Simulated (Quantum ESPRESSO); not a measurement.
# MnCo: equation of state with PBEsol

MnCo:

```
Co Mn
1.0
     2.85360    0.00000    0.00000
     0.00000    2.85360    0.00000
     0.00000    0.00000    2.85360
Co Mn
1 1
Direct
  0.50000 0.50000 0.50000
  0.00000 0.00000 0.00000
```

The cell comes from a database or a generator and needn't be the stable form of this composition.

```yaml
Program: Quantum ESPRESSO 7.5
Task: equation of state
Functional: PBEsol
Potentials_or_basis: GBRV 1.5 PBEsol
Cutoff: 762 eV
Density_cutoff: 6095 eV
k_mesh: 9 × 9 × 9
Occupations: fermi-dirac, width 0.05 eV
Spin: collinear spin, ferromagnetic start
Starting_moments: "[2.0, 4.0] μB"
```

| Item | Value |
| --- | --- |
| Equilibrium volume | 11.08 Å³/atom |
| Bulk modulus | 232 GPa |
| Pressure derivative of the bulk modulus | 5.2 (rough: it moves with the points fitted) |

Energy against volume, from the lowest point:
| volume (Å³/atom) | energy (meV/atom) |
| --- | --- |
| 10.921 | 1.24 |
| 11.154 | 0.00 |
| 11.386 | 5.42 |
| 11.618 | 16.83 |
| 11.851 | 33.51 |
| 12.083 | 54.74 |
| 12.316 | 79.93 |

All runs of the series together: 2.3 min on 2 threads of Arm Neoverse V2, with other jobs on the host.
